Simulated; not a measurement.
# HfO2: random displacements, part 2 of 2

Aim: for HfO2, compute energies and forces of randomly disturbed cells.

DFT LDA, scalar-relativistic, plane waves, PAW. The steps go on from the part before.

## (11) rms move = 0.063 Å

Input file input.yaml:

```yaml
crystal:
  lattice:
    - [4.7989053175, -0.0556823726, -0.0814554893]
    - [-0.0556823726, 4.815144963, 0.0020353615]
    - [-0.0542426282, 0.0013553827, 3.1301643032]
  atoms:
    - { symbol: Hf, position: [-0.011159787, 0.007466734, -0.017620728] }
    - { symbol: Hf, position: [0.4967559737, 0.498476358, 0.5078255686] }
    - { symbol: O, position: [0.2045072468, 0.8049249734, 0.5231070031] }
    - { symbol: O, position: [0.30246774, 0.3086921636, -0.0010628368] }
    - { symbol: O, position: [0.6979538434, 0.6874739203, 0.0088621657] }
    - { symbol: O, position: [0.809474983, 0.1929658505, 0.4788888274] }
basis:
  ecutwfc: 420
kpoints:
  mp_grid: { grid: [6, 6, 8] }
hamiltonian:
  xc: lda
scf:
  occupations: { method: gaussian, width: 0.05 }
output:
  forces: true
  stress: true
  eigenvalues: true
```

On the command line:

```sh
$ dft run input.yaml --threads 2 --pin off --max-ram 5120MiB --backend cpu --events-out ev --progress --plain --runs-dir out
```

Output (excerpt; [...] marks lines left out):

```text
Warning: RAYON_NUM_THREADS=2 ignored (pool sized by the plan → 2); use --threads N
[...]
Pseudopotentials: kind: paw
Pseudopotential: Hf, paw, valence charge 26, recommended cutoff 420 eV (normal), Hf.paw
Pseudopotential: O, paw, valence charge 6, recommended cutoff 420 eV (normal), O.paw
Functional definition: SPW92
[...]
Crystal: 6 atoms, lattice volume = 72.299 Å³
Basis set: ecut = 420 eV, 1419 PW (Γ)
Bands: 46, of which v1, the nominal top of the filled ones, is band 38 counted from 1 (37 counted from 0)
Symmetry: 1 space group operations
Space group: P1 (ITA 1), of the structure as read, at distance tolerance 4.2e-5 Å
k-points: 148 of 288 (time reversal used)
[...]
SCF iter   1: F=—  HF=-33185.729363 eV  |F-HF|=—  |Δ(HF+E_count)|=         —  Δρ=1.89e-2  dr2=2.35e-1  ethr=1.77e-3  ⟨swp⟩=5.6  Hψ=22300  notcnv=0  defer=28
[...]
SCF iter   8: F=-33185.669382 eV  HF=-33185.669382 eV  |F-HF|=3.34e-9  |Δ(HF+E_count)|=   6.60e-8  Δρ=5.72e-6  dr2=3.26e-8  ethr=1.32e-10  ⟨swp⟩=8.1  Hψ=26160  notcnv=0
[...]
SCF converged after 8 iterations
Free energy (F): -33185.669382 eV
[...]
E sigma→0 (E₀):  -33185.669382 eV
Fermi energy:    14.719885 eV
[...]
--- Forces (eV/Å), atoms counted from 1 ---
  atom   1  Hf     1.12199042    -1.10472516     0.32551082
  atom   2  Hf    -0.32138958     0.51993713    -0.18368918
  atom   3  O     -0.29527133     0.22433039    -0.58247951
  atom   4  O     -0.24867687    -0.50205410    -0.07824355
  atom   5  O      0.43887052     0.36644668     0.17431250
  atom   6  O     -0.69556955     0.49610106     0.34458229
[...]
--- Stress (GPa, compression-positive) ---
        1.470978       4.605659       2.720353
        4.605659       1.467075       1.269686
        2.720353       1.269685      10.473122
  P = ⅓ Tr σ = 4.4704 GPa (44.704 kbar)
--- Band table (eV; the first three rows and the last of 148) ---
[...]
```

Wall time 11 s (2 threads of Intel Xeon 6975P-C (Granite Rapids), shared host); peak memory 0.63 GiB.

## (12) rms move = 0.080 Å

Input file input.yaml:

```yaml
crystal:
  lattice:
    - [4.81353299, 0.0, 0.0]
    - [0.0, 4.81353299, 0.0]
    - [0.0, 0.0, 3.20541541]
  atoms:
    - { symbol: Hf, position: [0.0138623348, 0.0051504096, -0.0171509483] }
    - { symbol: Hf, position: [0.4992967265, 0.502306342, 0.5253237322] }
    - { symbol: O, position: [0.1975344663, 0.7931893551, 0.5221576721] }
    - { symbol: O, position: [0.291353103, 0.3000527581, 0.0032440628] }
    - { symbol: O, position: [0.69745072, 0.6939358406, -0.0226371391] }
    - { symbol: O, position: [0.8005026493, 0.2053652947, 0.4890626205] }
basis:
  ecutwfc: 420
kpoints:
  mp_grid: { grid: [6, 6, 8] }
hamiltonian:
  xc: lda
scf:
  occupations: { method: gaussian, width: 0.05 }
output:
  forces: true
  stress: true
  eigenvalues: true
```

On the command line:

```sh
$ dft run input.yaml --threads 2 --pin off --max-ram 5120MiB --backend cpu --events-out ev --progress --plain --runs-dir out
```

Output (excerpt; [...] marks lines left out):

```text
Warning: RAYON_NUM_THREADS=2 ignored (pool sized by the plan → 2); use --threads N
[...]
[... 4 set-up lines as earlier in the session ...]
[...]
Crystal: 6 atoms, lattice volume = 74.270 Å³
Basis set: ecut = 420 eV, 1439 PW (Γ)
Bands: 46, of which v1, the nominal top of the filled ones, is band 38 counted from 1 (37 counted from 0)
[... 2 set-up lines as earlier in the session ...]
k-points: 148 of 288 (time reversal used)
[...]
SCF iter   1: F=—  HF=-33185.608705 eV  |F-HF|=—  |Δ(HF+E_count)|=         —  Δρ=1.88e-2  dr2=2.39e-1  ethr=1.77e-3  ⟨swp⟩=5.6  Hψ=22311  notcnv=0  defer=28
[...]
SCF iter   8: F=-33185.548434 eV  HF=-33185.548434 eV  |F-HF|=1.38e-8  |Δ(HF+E_count)|=   1.60e-7  Δρ=6.95e-6  dr2=4.11e-8  ethr=1.32e-10  ⟨swp⟩=6.4  Hψ=30230  notcnv=0
[...]
SCF converged after 8 iterations
Free energy (F): -33185.548434 eV
[...]
E sigma→0 (E₀):  -33185.548434 eV
Fermi energy:    14.102540 eV
[...]
--- Forces (eV/Å), atoms counted from 1 ---
  atom   1  Hf    -1.76964126    -0.43653413     0.51508648
  atom   2  Hf     0.52948228    -0.39755007    -0.79535985
  atom   3  O     -0.58770202     0.83676680    -1.09047079
  atom   4  O      1.17115236     0.91028640    -0.05235337
  atom   5  O     -0.11910740     0.15823931     1.13310713
  atom   6  O      0.77582820    -1.07118734     0.28998254
[...]
--- Stress (GPa, compression-positive) ---
       -0.550688       0.995993      -0.039399
        0.995993      -0.339214       3.745106
       -0.039399       3.745105      -5.016202
  P = ⅓ Tr σ = -1.9687 GPa (-19.687 kbar)
--- Band table (eV; the first three rows and the last of 148) ---
[...]
```

Wall time 11 s (2 threads of Intel Xeon 6975P-C (Granite Rapids), shared host); peak memory 0.62 GiB.

## (13) The scan collected

All points in order; energies are free energies above the reference cell:

| rms move (Å) | ΔE (meV/atom) | largest force (eV/Å) | shortest distance (Å) | pressure (GPa) | gap on the mesh (eV) |
| --- | --- | --- | --- | --- | --- |
| 0.000 | 0.0 | 0.04 | 2.08 | -3.9 | 3.82 |
| 0.063 | 31.1 | 1.61 | 1.99 | 4.5 | 3.88 |
| 0.080 | 51.3 | 1.89 | 1.95 | -2.0 | 3.57 |
| 0.146 | 267.4 | 8.53 | 1.72 | 22.5 | 4.01 |
| 0.157 | 183.4 | 4.93 | 1.91 | -0.8 | 3.01 |
| 0.165 | 573.0 | 7.82 | 1.81 | -19.6 | 2.30 |

## (14) Results

The summary covers parts 1 to 2.

```
                                                                                                            quantity                                         value
                                                                                                      costliest cell      573.0 meV/atom at an rms move of 0.165 Å
                                                            step 5, run with mp_grid.grid [1, 1, 1] (against step 4)  converged, 10 SCF cycles; not a sound result
                                                    step 8, run with accuracy low, ecutwfc left out (against step 7)                                  0.0 meV/atom
step 10, run with mp_grid.grid [4, 4, 5], mixing.algorithm anderson, mixing.beta 0.7, mixing.ndim 4 (against step 9)                                  0.0 meV/atom
```

In words: The cost runs from 31.1 to 573.0 meV/atom. Energy over the square of the rms move lies between 7.4 and 21.0 eV/Å² per atom; a harmonic solid under isotropic random moves would keep it roughly constant, while strain and close contacts change it. The gap on the mesh stays between 2.30 and 4.01 eV. Spin-orbit coupling is left out, which matters for the bands of Hf.
